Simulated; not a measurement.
# FeF4: a trial structure relaxed, part 3 of 4

Where does this trial cell of FeF4 go when cell and atoms are let free?

DFT PBE, scalar-relativistic, plane waves, PAW. The steps go on from the part before.

## 4. Full relaxation

The end of the coarse run is the new start.

input.yaml reads:

```yaml
crystal:
  lattice:
    - [3.8603625095, 0.0, 0.0]
    - [0.0, 3.8603625095, 0.0]
    - [0.0, 0.0, 31.35032824]
  atoms:
    - { symbol: Fe, position: [0.5, 0.5, 0.287078334], spin: 3.14 }
    - { symbol: F, position: [0.5, 0.5, 0.3419919635], spin: 0.17 }
    - { symbol: F, position: [0.5, 0.5, 0.2321647044], spin: 0.17 }
    - { symbol: F, position: [0.5, 0.0, 0.287078334], spin: 0.14 }
    - { symbol: F, position: [0.0, 0.5, 0.287078334], spin: 0.14 }
  periodic: [true, true, false]
basis:
  ecutwfc: 420
kpoints:
  mp_grid: { grid: [10, 10, 1] }
hamiltonian:
  xc: pbe
scf:
  occupations: { method: gaussian, width: 0.1 }
output:
  forces: true
  stress: true
  eigenvalues: true
  populations: true
  write_density: true
  write_potential: true
  elf: true
  volumetric_format: npy
magnetization:
  spin_polarized: true
relax:
  adjacent_minimum: "off"
  f_tol: 0.01
  max_steps: 80
  cell: { stress_2d_tol: 0.02 }
```

Started as:

```console
dft run input.yaml --threads 1 --pin off --max-ram 2560MiB --backend cpu --events-out ev --progress --plain --runs-dir out
```

Output:

```text
Warning: RAYON_NUM_THREADS=1 ignored (pool sized by the plan → 1); use --threads N
Engine: dft, aarch64-unknown-linux-gnu
Pseudopotentials: kind: paw
Pseudopotential: Fe, paw, valence charge 16, recommended cutoff 420 eV (normal), Fe.paw
Pseudopotential: F, paw, valence charge 7, recommended cutoff 420 eV (normal), F.paw
Functional definition: PBE
  parameter kappa = 0.804
  parameter beta = 0.06672455060314922
  exchange = pbe_x(kappa = kappa, mu = beta*pi^2/3)
  correlation = pbe_c(beta = beta)
Crystal: 5 atoms, lattice volume = 467.195 Å³
Basis set: ecut = 420 eV, 9241 PW (Γ), exchange–correlation on 54×54×432 points (8 copies of the dense FFT grid, shifted against one another)
Bands: 29, of which v1, the nominal top of the filled ones, is band 22 counted from 1 (21 counted from 0)
Symmetry: 16 space group operations
Space group: P4/mmm (ITA 123), of the structure as read, at distance tolerance 7.8e-5 Å
Magnetic group: BNS 123.339 (UNI 999), of the structure as read, at distance tolerance 7.8e-5 Å
k-points: 21 of 100
Non-local potential: Fe, projectors of the file, l = 0: 3, l = 1: 2, l = 2: 3, l = 3: 1
Non-local potential: F, projectors of the file, l = 0: 2, l = 1: 2, l = 2: 1
PAW form: soft (Blöchl's): semilocal exchange-correlation on the pseudo side does not see the compensation charge
PAW one-centre angular grid: Fe, 590 points (default); XC on 64 Gauss nodes
PAW one-centre angular grid: F, 110 points (default); XC on 64 Gauss nodes
Initial density: superposition of atomic densities (neutral atoms: chi_scale 0, normalization atom)
Starting moments: Σ|m| = 3.76 μB on 5 of 5 sites
Initial wavefunctions: pseudopotential atomic-orbital guess
Functional: x = pbe(κ = 0.804, μ = 0.2195149727645171), c = pbe(β = 0.06672455060314922)
SCF iter   1: F=—  HF=-7708.784662 eV  |F-HF|=—  |Δ(HF+E_count)|=         —  Δρ=2.90e-2 (↑2.16e-2 ↓2.90e-2)  dr2=8.69e0  dr2_m=4.87e-1  M=3.690 μB ∫|m|=3.729 μB  β_m=0.30  ethr=3.10e-3  ⟨swp⟩=7.4  Hψ=5952  notcnv=0
Mixer restart at iter 1: flushing history
preconditioner: auto → LDOS  [metal: Δε(μ)=0.063 eV  Ē_g=9.040 eV  σ=0.100 eV  W_gap=0.33  n_scr=54 (ndim 8)  ℏωp=9.1 eV  f_vac=0.831  D(μ)=1.05/eV (n_scr^D=6)]
spin=Collinear: LDOS preconditioning applied to the charge; magnetization (m = ρ↑ − ρ↓) channel mixes plain (no charge-response kernel on spin).
SCF iter   2: F=—  HF=-7710.696930 eV  |F-HF|=—  |Δ(HF+E_count)|=    1.91e0  Δρ=1.69e-2 (↑1.17e-2 ↓1.69e-2)  dr2=2.54e0  dr2_m=2.62e-1  M=3.672 μB ∫|m|=3.725 μB  β_m=0.47  ethr=3.10e-3  ⟨swp⟩=2.4  Hψ=2423  notcnv=0  defer=101
SCF iter   3: F=—  HF=-7712.228875 eV  |F-HF|=—  |Δ(HF+E_count)|=    1.53e0  Δρ=4.04e-3 (↑3.59e-3 ↓4.04e-3)  dr2=6.31e-2  dr2_m=3.52e-2  M=3.665 μB ∫|m|=3.744 μB  β_m=0.59  ethr=3.10e-3  ⟨swp⟩=2.7  Hψ=2409  notcnv=0  defer=101
SCF iter   4: F=—  HF=-7712.368002 eV  |F-HF|=—  |Δ(HF+E_count)|=         —  Δρ=1.08e-3 (↑7.43e-4 ↓1.08e-3)  dr2=3.41e-3  dr2_m=2.32e-3  M=3.676 μB ∫|m|=3.759 μB  β_m=0.59  ethr=1.43e-4  ⟨swp⟩=3.1  Hψ=2902  notcnv=0  defer=101
SCF iter   5: F=—  HF=-7712.376524 eV  |F-HF|=—  |Δ(HF+E_count)|=   8.52e-3  Δρ=6.54e-4 (↑5.95e-4 ↓6.54e-4)  dr2=3.67e-4  dr2_m=1.36e-3  M=3.698 μB ∫|m|=3.782 μB  β_m=0.79  ethr=7.74e-6  ⟨swp⟩=2.6  Hψ=2302  notcnv=0  defer=101
SCF iter   6: F=—  HF=-7712.378598 eV  |F-HF|=—  |Δ(HF+E_count)|=   2.07e-3  Δρ=4.55e-4 (↑4.24e-4 ↓4.55e-4)  dr2=7.45e-5  dr2_m=7.45e-4  M=3.720 μB ∫|m|=3.805 μB  β_m=0.90  ethr=8.34e-7  ⟨swp⟩=2.9  Hψ=2519  notcnv=0  defer=101
SCF iter   7: F=—  HF=-7712.378783 eV  |F-HF|=—  |Δ(HF+E_count)|=   1.86e-4  Δρ=1.25e-4 (↑8.54e-5 ↓1.25e-4)  dr2=2.21e-5  dr2_m=4.06e-5  M=3.740 μB ∫|m|=3.825 μB  β_m=0.89  ethr=1.69e-7  ⟨swp⟩=2.7  Hψ=2445  notcnv=0  defer=101
SCF iter   8: F=—  HF=-7712.378869 eV  |F-HF|=—  |Δ(HF+E_count)|=   8.56e-5  Δρ=2.31e-5 (↑2.06e-5 ↓2.31e-5)  dr2=2.97e-6  dr2_m=2.99e-7  M=3.745 μB ∫|m|=3.829 μB  β_m=0.77  ethr=5.02e-8  ⟨swp⟩=2.8  Hψ=2493  notcnv=0  defer=101
SCF iter   9: F=—  HF=-7712.378876 eV  |F-HF|=—  |Δ(HF+E_count)|=   6.61e-6  Δρ=9.67e-6 (↑9.67e-6 ↓8.83e-6)  dr2=7.10e-7  dr2_m=6.35e-8  M=3.745 μB ∫|m|=3.830 μB  β_m=0.89  ethr=6.76e-9  ⟨swp⟩=2.8  Hψ=2307  notcnv=0  defer=101
SCF iter  10: F=—  HF=-7712.378877 eV  |F-HF|=—  |Δ(HF+E_count)|=   1.67e-6  Δρ=4.41e-6 (↑4.41e-6 ↓2.80e-6)  dr2=7.30e-8  dr2_m=2.17e-8  M=3.745 μB ∫|m|=3.830 μB  β_m=0.82  ethr=1.61e-9  ⟨swp⟩=2.8  Hψ=2352  notcnv=0  defer=101
iter 11 did not close the SCF: its close was put off until two iterations running show no level that it waits for move by more than its bar (scf_convergence_deferred on its scf_iter line)
SCF iter  11: F=-7712.378878 eV  HF=-7712.378878 eV  |F-HF|=1.29e-7  |Δ(HF+E_count)|=   4.31e-7  Δρ=1.56e-6 (↑1.56e-6 ↓1.39e-6)  dr2=1.38e-8  dr2_m=3.78e-9  M=3.745 μB ∫|m|=3.830 μB  β_m=0.83  ethr=1.66e-10  ⟨swp⟩=19.5  Hψ=12240  notcnv=0
iter 12 did not close the SCF: its close was put off until two iterations running show no level that it waits for move by more than its bar (scf_convergence_deferred on its scf_iter line)
SCF iter  12: F=-7712.378878 eV  HF=-7712.378878 eV  |F-HF|=1.49e-8  |Δ(HF+E_count)|=   1.21e-7  Δρ=4.18e-7 (↑4.18e-7 ↓3.45e-7)  dr2=1.06e-9  dr2_m=2.22e-10  M=3.745 μB ∫|m|=3.830 μB  β_m=0.88  ethr=3.13e-11  ⟨swp⟩=11.5  Hψ=8511  notcnv=0
SCF iter  13: F=-7712.378878 eV  HF=-7712.378878 eV  |F-HF|=8.28e-11  |Δ(HF+E_count)|=   1.54e-8  Δρ=1.01e-7 (↑3.17e-8 ↓1.01e-7)  dr2=4.53e-11  dr2_m=1.17e-11  M=3.745 μB ∫|m|=3.830 μB  ethr=2.40e-12  ⟨swp⟩=8.8  Hψ=7871  notcnv=0
SCF 1 converged in 13 iterations: F = -7712.378878 eV  dr2 = 4.53e-11
relax step   1: F+E_penalty+E_count = -7712.37887788 eV  Δ(F+E_penalty+E_count) = +0.000e0 eV  max|allowed force component| = 1.573e-2 eV/Å  Δτ_max = 0.0000 Å  P = -0.524 N/m  Ω = 467.195 Å³  fix = [c, alpha, beta]  reactions: c +0.000 N/m  (13 SCF iters, dr2 threshold 1.00e-7 eV, accepted)
[... from here on, the SCF cycles and remarks between the steps are left out ...]
relax step   2: F+E_penalty+E_count = -7712.38160322 eV  Δ(F+E_penalty+E_count) = -2.725e-3 eV  max|allowed force component| = 6.955e-3 eV/Å  Δτ_max = 0.0002 Å  P = -0.391 N/m  Ω = 465.504 Å³  energy of the carried Pulay correction = +1.181e-3 eV  fix = [c, alpha, beta]  reactions: c +0.000 N/m  (9 SCF iters, dr2 threshold 3.80e-7 eV, accepted)
relax step   3: F+E_penalty+E_count = -7712.38684386 eV  Δ(F+E_penalty+E_count) = -5.241e-3 eV  max|allowed force component| = 4.565e-2 eV/Å  Δτ_max = 0.0021 Å  P = +0.058 N/m  Ω = 460.439 Å³  energy of the carried Pulay correction = +4.743e-3 eV  fix = [c, alpha, beta]  reactions: c +0.000 N/m  (10 SCF iters, dr2 threshold 2.11e-7 eV, accepted)
relax step   4: F+E_penalty+E_count = -7712.38634006 eV  Δ(F+E_penalty+E_count) = +5.038e-4 eV  max|allowed force component| = 9.604e-2 eV/Å  Δτ_max = 0.0056 Å  P = +0.039 N/m  Ω = 460.806 Å³  energy of the carried Pulay correction = +4.483e-3 eV  fix = [c, alpha, beta]  (9 SCF iters, dr2 threshold 1.30e-7 eV, rejected (line search))
relax step   5: F+E_penalty+E_count = -7712.38653791 eV  Δ(F+E_penalty+E_count) = +3.059e-4 eV  max|allowed force component| = 8.035e-4 eV/Å  Δτ_max = 0.0019 Å  P = +0.002 N/m  Ω = 461.046 Å³  energy of the carried Pulay correction = +4.314e-3 eV  fix = [c, alpha, beta]  reactions: c +0.000 N/m  (13 SCF iters, accepted)
relax step   6: F+E_penalty+E_count = -7712.38277920 eV  Δ(F+E_penalty+E_count) = +3.759e-3 eV  max|allowed force component| = 8.793e-4 eV/Å  Δτ_max = 0.0000 Å  P = -0.063 N/m  Ω = 461.046 Å³  fix = [c, alpha, beta]  reactions: c +0.000 N/m  stress off target by 6.33e-2 N/m on what of the cell is left free  SCF on the basis re-selected at this cell (its energy is not comparable with the rows above)  (9 SCF iters)
relax step   7: F+E_penalty+E_count = -7712.38324593 eV  Δ(F+E_penalty+E_count) = -4.667e-4 eV  max|allowed force component| = 2.417e-4 eV/Å  Δτ_max = 0.0000 Å  P = -0.004 N/m  Ω = 460.439 Å³  energy of the carried Pulay correction = +4.262e-4 eV  fix = [c, alpha, beta]  reactions: c +0.000 N/m  (10 SCF iters, accepted)
relax step   8: F+E_penalty+E_count = -7712.38275376 eV  Δ(F+E_penalty+E_count) = +4.922e-4 eV  max|allowed force component| = 2.434e-4 eV/Å  Δτ_max = 0.0000 Å  P = -0.008 N/m  Ω = 460.439 Å³  fix = [c, alpha, beta]  reactions: c +0.000 N/m  stress off target by 7.61e-3 N/m on what of the cell is left free  SCF on the basis re-selected at this cell (its energy is not comparable with the rows above)  (8 SCF iters)
basis re-selected at this cell: Δ(F+E_penalty+E_count) = +4.922e-4 eV, ΔP = -0.004 N/m vs the last step (what re-selecting the basis moved, of the pressure what is left beyond the Pulay correction that the steps carried, after the strain that the cell walked since its last selection, with what the two solves' SCF thresholds leave and, on support functions, any second-order correction that the steps lacked; it is no measure of the basis error at this ecutwfc). This SCF's stress stands 7.61e-3 N/m from its target on what of the cell is left free (relax.cell.stress_2d_tol is 2.00e-2 N/m) and its largest allowed force component is 2.43e-4 eV/Å (relax.f_tol is 1.00e-2 eV/Å): within both
WARN: The output density's exchange-correlation potential varies sharply where the density is thin. Do not read a vacuum level from v_tot or v_xc, or from such a field of the output density. On a cell that repeats whose density bears no net charge and no dipole along the vacuum's axis use v_es (v_loc + v_h of the components); under efield.dipole_correction with no amplitude use v_es + v_field, which holds any external_charges[].barrier, or the levels of the report's work_function block, which leave it out; under a non-zero efield.amplitude the vacuum is tilted and has no level; on a cell that repeats and bears such a dipole with no correction it is tilted too, and efield.dipole_correction with no amplitude gives each side of its ramp a level where efield: is served; in a cell that repeats whose density bears a net charge (total_charge, or a fill off its count) it is curved and has none; of a slab under crystal.periodic whose density bears no net charge use v_es, which has a level on each side, short of where the two are joined; of another it falls or rises all the way out and has none; of a slab beside external_charges read slab_vacuum_level instead, which it has where they leave it neutral. The grid or the basis barely resolves most such structure, and the values can differ between equally converged runs; as a rule a tighter scf.convergence.dr2_threshold does not remove it. Where the density itself ripples (under the LDA too) a higher basis.ecutwfc lessens it. The files hold the spikes' plane waves up to the density's cutoff. Files: v_tot_of_output_density and the like, and their columns of v_z.tsv (output.write_potential); v_xc_of_output_density and the like, and their columns of v_comp_z.tsv (output.write_potential_components). Measured: with its Gaussian average of σ = 0.25 Å subtracted twice, the exchange-correlation potential is over 0.1 eV at 2653 of the grid points where the equally averaged density (valence and model cores) is under 1e-3 e/Å³, and 0.980 eV at the most among them, at an averaged density of 8.4e-4 e/Å³. The input density's (outcome.potential() and, of a run that writes arrays, v_tot and v_xc) is over 0.1 eV, so measured, at 2440 points of its own thin density, 0.993 eV at the most. See output.write_potential in the manual, Limitations
SCF converged after 8 iterations
Magnetization: 3.6531 μB (23.8266 up, 20.1734 down)
Absolute magnetization: 3.7432 μB (∫|ρ↑−ρ↓|, with the PAW one-centre terms)
Spin contamination: 0.0320 ħ² per cell (⟨S²⟩ above its minimum at these occupations)
Per-site moments (μB) at R_I (Å): [(2.6916257895293967, 0.7101426751136414), (0.16213150136144283, 0.7101426751136425), (0.16213150136144378, 0.7101426751136414), (0.09938655401073915, 0.7904222788883783), (0.09938655401074024, 0.7904222788883783)]
Free energy (F): -7712.382754 eV
Harris-Foulkes:  -7712.382754 eV  (|F-HF|=6.55e-11)
Internal energy: -7712.377111 eV  (E = F + TS)
E sigma→0 (E₀):  -7712.379932 eV
Entropy (-TS):   -0.005643 eV (-1.129 meV/atom)
Fermi energy:    -8.625435 eV
--- Per-component energies (eV) ---
  E_band       = -1167.566562
  E_kinetic    = 1157.153842
  E_local      = -85639.404964  (includes V_loc(G=0)·N_el)
  E_nonlocal   = 509.980403
  E_hartree    = 41953.965940
  E_xc         = -431.427227
  E_vxc        = -553.330882  (∫ρ·V_xc dr)
  E_paw        = -2161.197628  (= ΣΔE_a)
  E_vpaw       = -549.906256  (= ΣTr[D̂ρ^β])
  E_aug_tail   = 0.009395  (compensation charges beyond the density's cutoff)
  E_ewald      = 36898.543129
  E_smearing   = -0.005643  (= −TS)
  E_closure    = -0.000000  (closes the sum)
  Σ components = -7712.382754   (vs F -7712.382754, Δ=0.00e0)
--- Forces (eV/Å), atoms counted from 1 ---
  atom   1  Fe    -0.00000000    -0.00000000     0.00000000
  atom   2  F      0.00000000     0.00000000     0.00024338
  atom   3  F      0.00000000     0.00000000    -0.00024338
  atom   4  F      0.00000000     0.00000000     0.00000000
  atom   5  F     -0.00000000     0.00000000     0.00000000
  max |Σ_I F_I| component: 1.58e-29 eV/Å
--- 2D stress c σ (N/m, compression-positive) ---
       -0.007606       0.000000       0.000000
        0.000000      -0.007606       0.000000
        0.000000       0.000000       0.000000
  P = ½ c Tr σ = -0.0076 N/m
--- Band table (eV; the first three rows and the last of 42) ---
  k-point 0 ↑: bands = ["-99.4161", "-65.5192", "-65.3001", "-65.3001", "-31.6588", "-30.9881", "-30.6693", "-30.4700", "-14.6982", "-14.1262", "-14.1262", "-13.6926", "-13.6926", "-12.8160", "-12.3105", "-11.6241", "-11.6241", "-11.6040", "-11.5547", "-11.4019", "-11.1449", "-11.1449", "-10.1290", "-10.1290", "-8.7404", "-1.6324 (-1.6324°)", "-0.6319 (-0.6321°)", "0.1065", "0.3062"]
[... 3 lines left out ...]
  ° read free of the cell's end (the report's vacuum.weakly_bound_levels)
--- Relaxed structure (6 steps of the walk, 5 accepted, 2 SCFs on fresh bases) ---
  F+E_penalty+E_count = -7712.38275376 eV   max|allowed force component| = 2.434e-4 eV/Å   (the final SCF, on the basis selected at the relaxed cell)
  cell:  # Å, volume = 460.4394 Å³
    - [3.8323504430951676, 1.6767714342054656e-34, 0.0]
    - [1.6767714342054656e-34, 3.8323504430951676, 0.0]
    - [0.0, 0.0, 31.35032824]
  atoms:
    - { symbol: Fe, position: [0.5, 0.5, 0.28707833397999993] }
    - { symbol: F, position: [0.5, 0.5, 0.34199188981572337] }
    - { symbol: F, position: [0.5, 0.5, 0.23216477814427658] }
    - { symbol: F, position: [0.5, 1.9967520244829152e-35, 0.28707833397999993] }
    - { symbol: F, position: [-2.995341189256951e-35, 0.5, 0.28707833397999993] }
--- Löwdin populations: 5 sites ---
  site symbol       q [e]    m [muB]
     0     Fe     14.3811     2.8925
     1      F      7.2961     0.2196
     2      F      7.2961     0.2196
     3      F      7.4487     0.1456
     4      F      7.4487     0.1456
  spilling = 0.002939 (of n_electrons = 44.000000)
```

Run time: 8.1 min. Hardware: 1 thread of Arm Neoverse V1, shared host; peak memory 0.89 GiB.

The steps of the relaxation:

```
step  energy from step 1 (eV/cell)  largest force component (eV/Å)  area (Å²)
   1                        0.0000                          0.0157     14.902
   2                       -0.0027                          0.0070     14.848
   3                       -0.0080                          0.0456     14.687
   4                       -0.0075                          0.0960     14.699
   5                       -0.0077                          0.0008     14.706
   6                       -0.0039                          0.0009     14.706
   7                       -0.0044                          0.0002     14.687
   8                       -0.0039                          0.0002     14.687
```

Step 1 is the start. The plane-wave basis is chosen anew at steps 6, 8, where the geometry repeats and the energy can jump. Not accepted: step 4.

```
                                                 before            after
                                 a (Å)            3.860            3.832
                                 b (Å)            3.860            3.832
                                 γ (°)             90.0             90.0
                        area (Å²/atom)             2.98             2.94
thickness between outermost nuclei (Å)             3.44             3.44
                 shortest distance (Å)            1.722            1.722
                           layer group  p4/mmm (No. 61)  p4/mmm (No. 61)
```

Site by site:

```
atom  moment in the atom's sphere (μB)  Löwdin electrons
 Fe1                              2.69             14.38
  F2                              0.16              7.30
  F3                              0.16              7.30
  F4                              0.10              7.45
  F5                              0.10              7.45
```

Density in a lattice plane of the grid's cell (edges 3.83 and 31.35 Å, at 0.500 of the third edge), which holds Fe and F.

Ten even steps from ' ' (0.00 e/Å³) to '@' (11.94 e/Å³):
```
            
            
            
            
            
            
            
            
            
            
            
            
    ..%%..  
++  ..@@..  
      ::    
            
            
            
            
            
```
Columns run along the first of these edges and rows up along the second, over one cell in 6 and 20 even steps from the bottom left corner. Atoms in the plane (fractional): Fe at (0.50, 0.29), F at (0.50, 0.34), F at (0.50, 0.23), F at (1.00, 0.29).

ELF in the same plane.

Ten even steps from '0' (0.00) to '9' (0.81):
```
000000
000000
000000
000000
000000
000000
000000
000000
000000
000000
000000
000000
029892
973837
306860
004640
000000
000000
000000
000000
```
Columns run along the first of these edges and rows up along the second, over one cell in 6 and 20 even steps from the bottom left corner. Atoms in the plane (fractional): Fe at (0.50, 0.29), F at (0.50, 0.34), F at (0.50, 0.23), F at (1.00, 0.29).

Both are smooth fields of the valence electrons: close to the nuclei they are not physical.

Spin density (up less down) in a lattice plane of the grid's cell (edges 3.83 and 31.35 Å, at 0.500 of the third edge), which holds Fe and F.

Ten even steps from '0' (-0.09 e/Å³) to '9' (1.83 e/Å³):
```
000000
000000
000000
000000
000000
000000
000000
000000
000000
000000
000000
000000
000000
002920
000000
000000
000000
000000
000000
000000
```
Columns run along the first of these edges and rows up along the second, over one cell in 6 and 20 even steps from the bottom left corner. Atoms in the plane (fractional): Fe at (0.50, 0.29), F at (0.50, 0.34), F at (0.50, 0.23), F at (1.00, 0.29).

The highest ELF values outside the cores: 0.84 in the shell around F, 0.6 Å from F; 0.84 beside F, off the lines to its neighbours, 0.6 Å from F.

(Continued in part 4 of 4.)
